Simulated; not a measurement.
# Mo2N: element swaps in one structure, part 3 of 3

The structure type of Mo2N is kept and its elements are changed: Mo → W, N → P. Wanted are volume, gap and formation energy of each.

DFT r2SCAN, scalar-relativistic, plane waves, PAW. Earlier steps stand in the parts before.

**5. Relaxing cell and atoms (PW2)**

Contents of input.yaml:

```yaml
crystal:
  lattice:
    - [1.5092485902, 0.8713650798, 5.7061619652]
    - [-1.5092485902, 0.8713650798, 5.7061619652]
    - [0.0, -1.7427301597, 5.7061619652]
  atoms:
    - { symbol: W, position: [0.2285621651, 0.2285621651, 0.2285621651] }
    - { symbol: W, position: [0.7714378349, 0.7714378349, 0.7714378349] }
    - { symbol: P, position: [0.0, 0.0, 0.0] }
basis:
  ecutwfc: 500
kpoints:
  mp_grid: { grid: [18, 18, 18] }
hamiltonian:
  xc: r2scan
scf:
  occupations: { method: gaussian, width: 0.1 }
output:
  forces: true
  stress: true
  eigenvalues: true
relax:
  adjacent_minimum: "off"
  f_tol: 0.01
  max_steps: 60
  cell: { stress_tol: 0.1 }
```

Started as:

```console
$ dft run input.yaml --threads 1 --pin off --max-ram 2560MiB --backend cpu --events-out ev --progress --plain --runs-dir out
```

The program printed:

```text
Warning: RAYON_NUM_THREADS=1 ignored (pool sized by the plan → 1); use --threads N
basis.fft_grid_basis auto: the FFT boxes are laid along the combinations [[1, 0, -1], [0, 1, -1], [0, 0, 1]] of the cell's own vectors, 3.018, 3.018 and 5.966 Å long. The dense box has 24×24×45 points. Along the cell's own vectors, as sized, it would have 45×45×45, 3.52 times as many. Of the 12 symmetry operations that the crystal satisfies within crystal.symmetry.tolerance (time reversal apart; of a slab, those that keep its plane) the dense box along the cell's own vectors carries 12, and the one as laid loses 8 of those. basis.fft_grid_basis: typed keeps the cell's own vectors: state it where this run's energies or levels are differenced outside the engine with another run's, or held beside a run that keeps those vectors.
Engine: dft, aarch64-unknown-linux-gnu
Pseudopotentials: kind: paw
Pseudopotential: W, paw, valence charge 14, recommended cutoff 500 eV (meta_gga), W.paw
Pseudopotential: P, paw, valence charge 5, recommended cutoff 500 eV (meta_gga), P.paw
Functional definition: r2SCAN
  parameter k0 = 0.174
  parameter k1 = 0.065
  parameter a1 = 4.9479
  exchange = r2scan_x(k0 = k0, k1 = k1, a1 = a1)
  correlation = r2scan_c
Crystal: 3 atoms, lattice volume = 45.025 Å³
Basis set: ecut = 500 eV, 1155 PW (Γ), FFT grids on a1−a3, a2−a3, a3, exchange–correlation on 96×96×180 points (64 copies of the dense FFT grid, shifted against one another)
Bands: 21, of which v1, the nominal top of the filled ones, is band 17 counted from 1 (16 counted from 0)
Symmetry: 12 space group operations
Space group: R-3m (ITA 166), of the structure as read, at distance tolerance 3.6e-5 Å
k-points: 580 of 5832
Non-local potential: W, projectors of the file, l = 0: 3, l = 1: 2, l = 2: 2, l = 3: 1
Non-local potential: P, projectors of the file, l = 0: 2, l = 1: 2, l = 2: 2
PAW form: soft (Blöchl's): semilocal exchange-correlation on the pseudo side does not see the compensation charge
PAW frozen core: W, regenerated for the run's functional (the file was generated under x = pbe(κ = 0.804, μ = 0.2195149727645171), c = pbe(β = 0.06672455060314922))
PAW frozen core: P, regenerated for the run's functional (the file was generated under x = pbe(κ = 0.804, μ = 0.2195149727645171), c = pbe(β = 0.06672455060314922))
PAW one-centre angular grid: W, 590 points (default); XC on 160 Gauss nodes
PAW one-centre angular grid: P, 302 points (default); XC on 160 Gauss nodes
Initial density: superposition of atomic densities (neutral atoms: chi_scale 0, normalization atom), corrected by the library's trained network
Initial wavefunctions: pseudopotential atomic-orbital guess
Functional: x = r2scan, c = r2scan; τ floored in thin density (d = 2e-4 eV/Å³)
SCF iter   1: F=—  HF=-21552.994525 eV  |F-HF|=—  |Δ(HF+E_count)|=         —  Δρ=1.24e-2  dr2=1.79e-1  dr2_τ=1.06e-1  ethr=1.77e-3  ⟨swp⟩=5.3  Hψ=59822  notcnv=0
preconditioner: auto → Kerker (q_TF=auto, 2.591 Å⁻¹)  [metal: Δε(μ)=0.004 eV  Ē_g=6.819 eV  σ=0.100 eV  W_gap=0.02  n_scr=16 (ndim 8)  ℏωp=22.8 eV  f_vac=0.000  D(μ)=1.99/eV (n_scr^D=22)]
SCF iter   2: F=—  HF=-21553.059550 eV  |F-HF|=—  |Δ(HF+E_count)|=   6.50e-2  Δρ=6.65e-3  dr2=3.79e-2  dr2_τ=1.32e-3  ethr=5.43e-4  ⟨swp⟩=2.0  Hψ=19131  notcnv=0  defer=116
SCF iter   3: F=—  HF=-21553.062731 eV  |F-HF|=—  |Δ(HF+E_count)|=   3.18e-3  Δρ=1.98e-3  dr2=2.67e-3  dr2_τ=1.08e-4  ethr=1.15e-4  ⟨swp⟩=2.2  Hψ=15697  notcnv=0  defer=116
SCF iter   4: F=—  HF=-21553.063119 eV  |F-HF|=—  |Δ(HF+E_count)|=   3.87e-4  Δρ=3.96e-4  dr2=7.23e-5  dr2_τ=2.80e-6  ethr=8.08e-6  ⟨swp⟩=2.0  Hψ=16551  notcnv=0  defer=116
SCF iter   5: F=—  HF=-21553.063152 eV  |F-HF|=—  |Δ(HF+E_count)|=   3.32e-5  Δρ=8.29e-5  dr2=3.14e-6  dr2_τ=7.54e-7  ethr=2.19e-7  ⟨swp⟩=2.0  Hψ=17148  notcnv=0  defer=116
SCF iter   6: F=—  HF=-21553.063155 eV  |F-HF|=—  |Δ(HF+E_count)|=   2.96e-6  Δρ=2.36e-5  dr2=2.22e-7  dr2_τ=1.30e-8  ethr=9.50e-9  ⟨swp⟩=2.0  Hψ=17368  notcnv=0  defer=116
SCF iter   7: F=-21553.063155 eV  HF=-21553.063155 eV  |F-HF|=3.39e-9  |Δ(HF+E_count)|=   2.68e-7  Δρ=4.48e-6  dr2=7.33e-9  dr2_τ=8.15e-10  ethr=3.03e-10  ⟨swp⟩=6.9  Hψ=55920  notcnv=0
SCF 1 converged in 7 iterations: F = -21553.063155 eV  dr2 = 7.33e-9
relax step   1: F+E_penalty+E_count = -21553.06315523 eV  Δ(F+E_penalty+E_count) = +0.000e0 eV  max|allowed force component| = 1.959e-1 eV/Å  Δτ_max = 0.0000 Å  P = +0.325 GPa  Ω = 45.025 Å³  (7 SCF iters, dr2 threshold 1.00e-7 eV, accepted)
Crystal: 3 atoms, lattice volume = 45.264 Å³
Basis set: ecut = 500 eV, 1173 PW (Γ), FFT grids on a1−a3, a2−a3, a3, exchange–correlation on 96×96×180 points (64 copies of the dense FFT grid, shifted against one another)
Initial density: handed on by an earlier stage of this run
Initial wavefunctions: those handed on with the density
iter 1 solved again at ethr=5.21e-5 eV; its pass at ethr=3.10e-3 eV (dr2=1.72e-2 eV) is discarded
SCF iter   1: F=—  HF=-21553.040230 eV  |F-HF|=—  |Δ(HF+E_count)|=         —  Δρ=4.01e-3  dr2=1.66e-2  dr2_τ=7.27e-2  ethr=5.21e-5  ⟨swp⟩=1.5  Hψ=64512  notcnv=0
preconditioner: auto → Kerker (q_TF=auto, 2.588 Å⁻¹)  [metal: Δε(μ)=0.003 eV  Ē_g=6.830 eV  σ=0.100 eV  W_gap=0.01  n_scr=16 (ndim 8)  ℏωp=22.8 eV  f_vac=0.000  D(μ)=2.15/eV (n_scr^D=22)]
SCF iter   2: F=—  HF=-21553.064190 eV  |F-HF|=—  |Δ(HF+E_count)|=   2.40e-2  Δρ=2.16e-3  dr2=3.27e-3  dr2_τ=8.69e-5  ethr=5.04e-5  ⟨swp⟩=2.0  Hψ=17747  notcnv=0
SCF iter   3: F=—  HF=-21553.064130 eV  |F-HF|=—  |Δ(HF+E_count)|=   6.01e-5  Δρ=6.40e-4  dr2=3.08e-4  dr2_τ=1.30e-5  ethr=9.91e-6  ⟨swp⟩=2.2  Hψ=15108  notcnv=0
SCF iter   4: F=—  HF=-21553.064100 eV  |F-HF|=—  |Δ(HF+E_count)|=   2.97e-5  Δρ=1.19e-4  dr2=1.25e-5  dr2_τ=1.69e-6  ethr=9.34e-7  ⟨swp⟩=2.1  Hψ=15961  notcnv=0
SCF iter   5: F=—  HF=-21553.064101 eV  |F-HF|=—  |Δ(HF+E_count)|=   8.93e-7  Δρ=4.36e-5  dr2=1.11e-6  dr2_τ=4.36e-8  ethr=3.79e-8  ⟨swp⟩=2.0  Hψ=16791  notcnv=0
SCF iter   6: F=-21553.064101 eV  HF=-21553.064101 eV  |F-HF|=1.36e-8  |Δ(HF+E_count)|=   3.99e-7  Δρ=9.72e-6  dr2=5.79e-8  dr2_τ=2.20e-9  ethr=9.09e-10  ⟨swp⟩=6.3  Hψ=58177  notcnv=0
SCF 2 converged in 6 iterations: F = -21553.064101 eV  dr2 = 5.79e-8
relax step   2: F+E_penalty+E_count = -21553.06410115 eV  Δ(F+E_penalty+E_count) = -9.459e-4 eV  max|allowed force component| = 1.079e-1 eV/Å  Δτ_max = 0.0160 Å  P = -1.665 GPa  Ω = 45.264 Å³  energy of the carried Pulay correction = -1.092e-4 eV  (6 SCF iters, dr2 threshold 3.00e-7 eV, accepted)
Crystal: 3 atoms, lattice volume = 44.645 Å³
iter 1 solved again at ethr=1.14e-6 eV; its pass at ethr=3.10e-3 eV (dr2=3.77e-4 eV) is discarded
SCF iter   1: F=—  HF=-21553.054293 eV  |F-HF|=—  |Δ(HF+E_count)|=         —  Δρ=8.17e-4  dr2=3.86e-4  dr2_τ=9.67e-3  ethr=1.14e-6  ⟨swp⟩=2.1  Hψ=71806  notcnv=0
preconditioner: auto → Kerker (q_TF=auto, 2.594 Å⁻¹)  [metal: Δε(μ)=0.000 eV  Ē_g=6.913 eV  σ=0.100 eV  W_gap=0.00  n_scr=16 (ndim 8)  ℏωp=22.9 eV  f_vac=0.000  D(μ)=2.13/eV (n_scr^D=22)]
SCF iter   2: F=—  HF=-21553.063117 eV  |F-HF|=—  |Δ(HF+E_count)|=   8.82e-3  Δρ=4.38e-4  dr2=6.39e-5  dr2_τ=1.45e-5  ethr=1.14e-6  ⟨swp⟩=2.0  Hψ=21904  notcnv=0
SCF iter   3: F=—  HF=-21553.063129 eV  |F-HF|=—  |Δ(HF+E_count)|=   1.20e-5  Δρ=2.63e-4  dr2=2.51e-5  dr2_τ=1.58e-6  ethr=1.94e-7  ⟨swp⟩=2.1  Hψ=13438  notcnv=0
SCF iter   4: F=—  HF=-21553.063134 eV  |F-HF|=—  |Δ(HF+E_count)|=   5.68e-6  Δρ=4.89e-5  dr2=1.37e-6  dr2_τ=3.31e-8  ethr=7.61e-8  ⟨swp⟩=2.0  Hψ=16915  notcnv=0
SCF iter   5: F=-21553.063135 eV  HF=-21553.063135 eV  |F-HF|=2.02e-8  |Δ(HF+E_count)|=   7.31e-7  Δρ=1.24e-5  dr2=9.45e-8  dr2_τ=2.98e-9  ethr=9.09e-10  ⟨swp⟩=6.2  Hψ=54461  notcnv=0
SCF 3 converged in 5 iterations: F = -21553.063135 eV  dr2 = 9.45e-8
relax step   3: F+E_penalty+E_count = -21553.06313522 eV  Δ(F+E_penalty+E_count) = +9.659e-4 eV  max|allowed force component| = 1.446e-1 eV/Å  Δτ_max = 0.0027 Å  P = +1.985 GPa  Ω = 44.645 Å³  energy of the carried Pulay correction = +1.751e-4 eV  (5 SCF iters, dr2 threshold 3.00e-7 eV, rejected (line search))
Crystal: 3 atoms, lattice volume = 45.008 Å³
Basis set: ecut = 500 eV, 1167 PW (Γ), FFT grids on a1−a3, a2−a3, a3, exchange–correlation on 96×96×180 points (64 copies of the dense FFT grid, shifted against one another)
iter 1 solved again at ethr=3.49e-6 eV; its pass at ethr=3.10e-3 eV (dr2=1.15e-3 eV) is discarded
SCF iter   1: F=—  HF=-21553.058840 eV  |F-HF|=—  |Δ(HF+E_count)|=         —  Δρ=1.20e-3  dr2=1.14e-3  dr2_τ=1.57e-2  ethr=3.49e-6  ⟨swp⟩=2.0  Hψ=67229  notcnv=0
preconditioner: auto → Kerker (q_TF=auto, 2.591 Å⁻¹)  [metal: Δε(μ)=0.006 eV  Ē_g=6.855 eV  σ=0.100 eV  W_gap=0.03  n_scr=16 (ndim 8)  ℏωp=22.8 eV  f_vac=0.000  D(μ)=2.09/eV (n_scr^D=22)]
SCF iter   2: F=—  HF=-21553.066207 eV  |F-HF|=—  |Δ(HF+E_count)|=   7.37e-3  Δρ=7.24e-4  dr2=3.50e-4  dr2_τ=9.42e-6  ethr=3.45e-6  ⟨swp⟩=2.0  Hψ=20660  notcnv=0
SCF iter   3: F=—  HF=-21553.066197 eV  |F-HF|=—  |Δ(HF+E_count)|=   1.02e-5  Δρ=2.19e-4  dr2=2.31e-5  dr2_τ=5.72e-6  ethr=1.06e-6  ⟨swp⟩=2.0  Hψ=16884  notcnv=0
SCF iter   4: F=—  HF=-21553.066194 eV  |F-HF|=—  |Δ(HF+E_count)|=   3.42e-6  Δρ=1.00e-4  dr2=5.46e-6  dr2_τ=3.42e-7  ethr=7.00e-8  ⟨swp⟩=2.6  Hψ=17965  notcnv=0
SCF iter   5: F=—  HF=-21553.066193 eV  |F-HF|=—  |Δ(HF+E_count)|=   1.08e-6  Δρ=3.41e-5  dr2=6.19e-7  dr2_τ=1.48e-8  ethr=1.66e-8  ⟨swp⟩=2.0  Hψ=16928  notcnv=0
SCF iter   6: F=—  HF=-21553.066193 eV  |F-HF|=—  |Δ(HF+E_count)|=   1.24e-7  Δρ=1.13e-5  dr2=6.44e-8  dr2_τ=1.48e-9  ethr=1.87e-9  ⟨swp⟩=2.2  Hψ=17143  notcnv=0
SCF iter   7: F=—  HF=-21553.066193 eV  |F-HF|=—  |Δ(HF+E_count)|=  5.86e-10  Δρ=3.87e-6  dr2=8.11e-9  dr2_τ=1.52e-10  ethr=1.95e-10  ⟨swp⟩=2.4  Hψ=17739  notcnv=0
SCF iter   8: F=—  HF=-21553.066193 eV  |F-HF|=—  |Δ(HF+E_count)|=  1.93e-10  Δρ=1.26e-6  dr2=8.27e-10  dr2_τ=2.79e-11  ethr=2.46e-11  ⟨swp⟩=2.0  Hψ=16819  notcnv=0
SCF iter   9: F=-21553.066193 eV  HF=-21553.066193 eV  |F-HF|=1.46e-11  |Δ(HF+E_count)|=  3.27e-11  Δρ=3.55e-7  dr2=6.34e-11  dr2_τ=1.29e-12  ethr=1.00e-12  ⟨swp⟩=5.0  Hψ=46358  notcnv=0
SCF 4 converged in 9 iterations: F = -21553.066193 eV  dr2 = 6.34e-11
relax step   4: F+E_penalty+E_count = -21553.06619263 eV  Δ(F+E_penalty+E_count) = -2.091e-3 eV  max|allowed force component| = 1.829e-2 eV/Å  Δτ_max = 0.0044 Å  P = -0.107 GPa  Ω = 45.008 Å³  energy of the carried Pulay correction = +8.095e-6 eV  (9 SCF iters, accepted)
Crystal: 3 atoms, lattice volume = 44.987 Å³
iter 1 solved again at ethr=7.51e-8 eV; its pass at ethr=3.10e-3 eV (dr2=2.48e-5 eV) is discarded
SCF iter   1: F=—  HF=-21553.066192 eV  |F-HF|=—  |Δ(HF+E_count)|=         —  Δρ=1.56e-4  dr2=2.60e-5  dr2_τ=1.80e-4  ethr=7.51e-8  ⟨swp⟩=2.0  Hψ=65983  notcnv=0
preconditioner: auto → Kerker (q_TF=auto, 2.591 Å⁻¹)  [metal: Δε(μ)=0.004 eV  Ē_g=6.861 eV  σ=0.100 eV  W_gap=0.02  n_scr=16 (ndim 8)  ℏωp=22.8 eV  f_vac=0.000  D(μ)=2.07/eV (n_scr^D=22)]
SCF iter   2: F=—  HF=-21553.066269 eV  |F-HF|=—  |Δ(HF+E_count)|=   7.71e-5  Δρ=8.15e-5  dr2=3.75e-6  dr2_τ=1.67e-7  ethr=7.51e-8  ⟨swp⟩=2.0  Hψ=19596  notcnv=0
SCF iter   3: F=—  HF=-21553.066269 eV  |F-HF|=—  |Δ(HF+E_count)|=   1.89e-7  Δρ=2.99e-5  dr2=3.19e-7  dr2_τ=4.40e-8  ethr=1.14e-8  ⟨swp⟩=2.1  Hψ=15052  notcnv=0
SCF iter   4: F=-21553.066269 eV  HF=-21553.066269 eV  |F-HF|=6.48e-9  |Δ(HF+E_count)|=   1.09e-7  Δρ=6.97e-6  dr2=1.60e-8  dr2_τ=3.52e-9  ethr=2.81e-10  ⟨swp⟩=5.0  Hψ=44467  notcnv=0
SCF 5 converged in 4 iterations: F = -21553.066269 eV  dr2 = 1.60e-8
relax step   5: F+E_penalty+E_count = -21553.06626901 eV  Δ(F+E_penalty+E_count) = -7.637e-5 eV  max|allowed force component| = 3.996e-3 eV/Å  Δτ_max = 0.0007 Å  P = -0.018 GPa  Ω = 44.987 Å³  energy of the carried Pulay correction = +1.748e-5 eV  (4 SCF iters, dr2 threshold 9.27e-8 eV, accepted)
Crystal: 3 atoms, lattice volume = 44.963 Å³
iter 1 solved again at ethr=2.04e-7 eV; its pass at ethr=3.10e-3 eV (dr2=6.75e-5 eV) is discarded
SCF iter   1: F=—  HF=-21553.066174 eV  |F-HF|=—  |Δ(HF+E_count)|=         —  Δρ=4.50e-4  dr2=8.15e-5  dr2_τ=2.47e-4  ethr=2.04e-7  ⟨swp⟩=3.0  Hψ=67977  notcnv=0
preconditioner: auto → Kerker (q_TF=auto, 2.591 Å⁻¹)  [metal: Δε(μ)=0.003 eV  Ē_g=6.862 eV  σ=0.100 eV  W_gap=0.02  n_scr=16 (ndim 8)  ℏωp=22.8 eV  f_vac=0.000  D(μ)=2.06/eV (n_scr^D=22)]
SCF iter   2: F=—  HF=-21553.066335 eV  |F-HF|=—  |Δ(HF+E_count)|=   1.61e-4  Δρ=2.42e-4  dr2=1.99e-5  dr2_τ=1.16e-6  ethr=2.04e-7  ⟨swp⟩=2.0  Hψ=20558  notcnv=0
SCF iter   3: F=—  HF=-21553.066338 eV  |F-HF|=—  |Δ(HF+E_count)|=   3.55e-6  Δρ=8.75e-5  dr2=3.28e-6  dr2_τ=2.69e-7  ethr=6.02e-8  ⟨swp⟩=2.3  Hψ=17210  notcnv=0
SCF iter   4: F=—  HF=-21553.066338 eV  |F-HF|=—  |Δ(HF+E_count)|=   2.61e-7  Δρ=1.23e-5  dr2=4.24e-8  dr2_τ=2.86e-9  ethr=9.94e-9  ⟨swp⟩=2.0  Hψ=16836  notcnv=0
SCF iter   5: F=-21553.066338 eV  HF=-21553.066338 eV  |F-HF|=1.25e-9  |Δ(HF+E_count)|=   2.67e-8  Δρ=3.98e-6  dr2=5.63e-9  dr2_τ=7.08e-10  ethr=1.07e-10  ⟨swp⟩=4.8  Hψ=42316  notcnv=0
SCF 6 converged in 5 iterations: F = -21553.066338 eV  dr2 = 5.63e-9
relax step   6: F+E_penalty+E_count = -21553.06633839 eV  Δ(F+E_penalty+E_count) = -6.938e-5 eV  max|allowed force component| = 1.176e-3 eV/Å  Δτ_max = 0.0002 Å  P = +0.011 GPa  Ω = 44.963 Å³  energy of the carried Pulay correction = +2.844e-5 eV  (5 SCF iters, dr2 threshold 3.52e-8 eV, accepted)
Initial wavefunctions: pseudopotential atomic-orbital guess (no wavefunctions were taken with the density)
iter 1 solved again at ethr=6.02e-8 eV; its pass at ethr=3.10e-3 eV (dr2=1.99e-5 eV) is discarded
SCF iter   1: F=—  HF=-21553.066301 eV  |F-HF|=—  |Δ(HF+E_count)|=         —  Δρ=3.24e-5  dr2=3.82e-8  dr2_τ=3.55e-7  ethr=6.02e-8  ⟨swp⟩=3.1  Hψ=91633  notcnv=0
SCF iter   2: F=—  HF=-21553.066302 eV  |F-HF|=—  |Δ(HF+E_count)|=   1.03e-6  Δρ=1.69e-5  dr2=1.24e-8  dr2_τ=2.38e-8  ethr=1.16e-10  ⟨swp⟩=2.5  Hψ=22602  notcnv=0
SCF iter   3: F=—  HF=-21553.066302 eV  |F-HF|=—  |Δ(HF+E_count)|=   2.80e-7  Δρ=8.30e-7  dr2=1.81e-10  dr2_τ=1.12e-10  ethr=3.75e-11  ⟨swp⟩=2.0  Hψ=17111  notcnv=0
SCF iter   4: F=-21553.066302 eV  HF=-21553.066302 eV  |F-HF|=1.09e-10  |Δ(HF+E_count)|=  4.00e-10  Δρ=3.34e-7  dr2=3.90e-11  dr2_τ=4.96e-12  ethr=1.00e-12  ⟨swp⟩=5.6  Hψ=45646  notcnv=0
SCF 7 converged in 4 iterations: F = -21553.066302 eV  dr2 = 3.90e-11
relax step   7: F+E_penalty+E_count = -21553.06630227 eV  Δ(F+E_penalty+E_count) = +3.612e-5 eV  max|allowed force component| = 1.152e-3 eV/Å  Δτ_max = 0.0000 Å  P = +0.011 GPa  Ω = 44.963 Å³  stress off target by 1.87e-2 GPa  SCF on the basis re-selected at this cell (its energy is not comparable with the rows above)  (4 SCF iters)
basis re-selected at this cell: Δ(F+E_penalty+E_count) = +3.612e-5 eV, ΔP = -0.000 GPa vs the last step (what re-selecting the basis moved, of the pressure what is left beyond the Pulay correction that the steps carried, after the strain that the cell walked since its last selection, with what the two solves' SCF thresholds leave and, on support functions, any second-order correction that the steps lacked; it is no measure of the basis error at this ecutwfc). This SCF's stress stands 1.87e-2 GPa from its target on what of the cell is left free (relax.cell.stress_tol is 1.00e-1 GPa) and its largest allowed force component is 1.15e-3 eV/Å (relax.f_tol is 1.00e-2 eV/Å): within both
SCF converged after 4 iterations
Free energy (F): -21553.066302 eV
Harris-Foulkes:  -21553.066302 eV  (|F-HF|=1.09e-10)
Internal energy: -21553.056017 eV  (E = F + TS)
E sigma→0 (E₀):  -21553.061160 eV
Entropy (-TS):   -0.010285 eV (-3.428 meV/atom)
Fermi energy:    19.147822 eV
--- Per-component energies (eV) ---
  E_band       = -213.711765
  E_kinetic    = 977.082720
  E_local      = -1554.766652  (includes V_loc(G=0)·N_el)
  E_nonlocal   = 37.176797
  E_hartree    = 579.640116
  E_xc         = -557.960299
  E_vxc        = -587.654585  (∫ρ·V_xc dr)
  E_paw        = -17762.692070  (= ΣΔE_a)
  E_vpaw       = -275.019688  (= ΣTr[D̂ρ^β])
  E_aug_tail   = -0.000101  (compensation charges beyond the density's cutoff)
  E_vtau       = 30.189427  (kinetic-family band-sum trace: ∫τ·v_τ [+ j·A + Jᵃ·Aᵃ] dr)
  E_ewald      = -3270.269789
  E_core_change = -1.266740  (= ΣΔE_core)
  E_smearing   = -0.010285  (= −TS)
  E_closure    = -0.000000  (closes the sum)
  Σ components = -21553.066302   (vs F -21553.066302, Δ=0.00e0)
--- Forces (eV/Å), atoms counted from 1 ---
  atom   1  W      0.00000000    -0.00000000     0.00115200
  atom   2  W     -0.00000000     0.00000000    -0.00115200
  atom   3  P     -0.00000000    -0.00000000    -0.00000000
  max |Σ_I F_I| component: 2.17e-19 eV/Å
--- Stress (GPa, compression-positive) ---
        0.006450       0.000000       0.000000
        0.000000       0.006450      -0.000000
        0.000000      -0.000000       0.018658
  P = ⅓ Tr σ = 0.0105 GPa (0.105 kbar)
--- Band table (eV; the first three rows and the last of 580) ---
  k-point 0: bands = ["-56.4081", "-56.3226", "-20.4306", "-19.7988", "-19.7988", "-19.6865", "-19.6564", "-19.6564", "4.5390", "11.4647", "13.1900", "17.2984", "17.2984", "17.3641", "18.2417", "18.2417", "18.8471", "20.1871", "20.1871", "21.8158", "21.8158"]
  k-point 1: bands = ["-56.4064", "-56.3219", "-20.4245", "-19.8296", "-19.8045", "-19.6773", "-19.6720", "-19.6591", "4.6080", "11.5369", "13.2682", "17.1058", "17.2842", "17.3432", "18.2141", "18.3011", "18.7826", "20.0938", "20.1608", "21.7451", "21.9319"]
  k-point 2: bands = ["-56.4011", "-56.3201", "-20.4073", "-19.9012", "-19.8208", "-19.7233", "-19.6673", "-19.6607", "4.8113", "11.7441", "13.4800", "16.6338", "17.0728", "17.4561", "18.1055", "18.4620", "18.5819", "19.8425", "20.1281", "21.5734", "22.2465"]
  k-point 579: bands = ["-56.4077", "-56.3230", "-20.3950", "-19.7975", "-19.7975", "-19.7268", "-19.6577", "-19.6577", "4.9021", "9.8977", "14.0307", "18.0306", "18.0306", "18.0995", "18.0995", "18.1338", "19.0857", "19.1762", "19.1762", "21.4867", "21.4867"]
--- Relaxed structure (6 steps of the walk, 5 accepted, 1 SCFs on fresh bases) ---
  F+E_penalty+E_count = -21553.06630227 eV   max|allowed force component| = 1.152e-3 eV/Å   (the final SCF, on the basis selected at the relaxed cell)
  cell:  # Å, volume = 44.9633 Å³
    - [1.5027198947307694, 0.8675957357226273, 5.747934558117257]
    - [-1.5027198947307694, 0.8675957357226273, 5.747934558117257]
    - [8.121900947876018e-33, -1.7351914714956207, 5.747934558109654]
  atoms:
    - { symbol: W, position: [0.22918733218417817, 0.22918733218417817, 0.22918733218417822] }
    - { symbol: W, position: [0.7708126678158216, 0.7708126678158216, 0.7708126678158216] }
    - { symbol: P, position: [3.377875602874414e-20, 3.377875602874386e-20, 3.377875603049081e-20] }
```

Run time: 6.1 min. Hardware: 1 thread of Arm Neoverse V2, shared host; peak memory 0.91 GiB.

Relaxation path:

```
step  E - E(step 1) (eV/cell)  largest force component (eV/Å)  pressure (GPa)  volume (Å³)
   1                   0.0000                          0.1959            0.32        45.03
   2                  -0.0009                          0.1079           -1.66        45.26
   3                   0.0000                          0.1446            1.98        44.65
   4                  -0.0030                          0.0183           -0.11        45.01
   5                  -0.0031                          0.0040           -0.02        44.99
   6                  -0.0032                          0.0012            0.01        44.96
   7                  -0.0031                          0.0012            0.01        44.96
```

Step 1 is the start. Step 7 repeats the geometry before it on a plane-wave basis chosen anew for that cell, so its energy need not be comparable with the rows above. Step 3 was tried and not accepted.

Lengths and angles in the start's conventional setting:

|  | before | after | change |
| --- | --- | --- | --- |
| a (Å) | 3.018 | 3.005 | -0.4 % |
| b (Å) | 3.018 | 3.005 | -0.4 % |
| c (Å) | 17.118 | 17.244 | +0.7 % |
| volume (Å³/atom) | 15.01 | 14.99 | -0.1 % |
| shortest distance (Å) | 2.501 | 2.497 | -0.1 % |
| space group (0.01 Å) | R-3m | R-3m | same |

Forces and stress were held to the start's 12 operations: a distortion of lower symmetry was not tested.

**6. Comparison**

Lengths are those of the vectors of the cell that was run:

```
         swap  formula  volume (Å³/atom)  a (Å)  b (Å)  c (Å)  gap (eV)  space group  ΔH_f (eV/atom)
         none     Mo2N             11.95  5.261  5.261  5.261     metal   R-3m (166)          -0.302
Mo → W, N → P      PW2             14.99  6.004  6.004  6.004     metal   R-3m (166)           0.235
```

Lengths are those of the computed cell. Formation energies count from the elements' standard states in the same functional (gases as molecules), at zero temperature and without zero-point motion.

**7. Summary of results**

This closing draws on all 3 parts.

| quantity | value |
| --- | --- |
| Mo → W, N → P (PW2) | 14.99 Å³/atom, gap none (metal), ΔH_f +0.24 eV/atom |

In words: The volume per atom moves by +25.4 % with Mo → W, N → P. Both are metals at this level. Mo2N has the lowest formation energy in this structure (-0.30 eV/atom). PW2 lies above the elements, so it would not form from them in this structure. A negative value alone does not show stability: other structures and competing compounds were not computed. The runs treat W without spin-orbit coupling. The final runs have no spin polarisation, so no magnetic state was tried and one may lie lower.
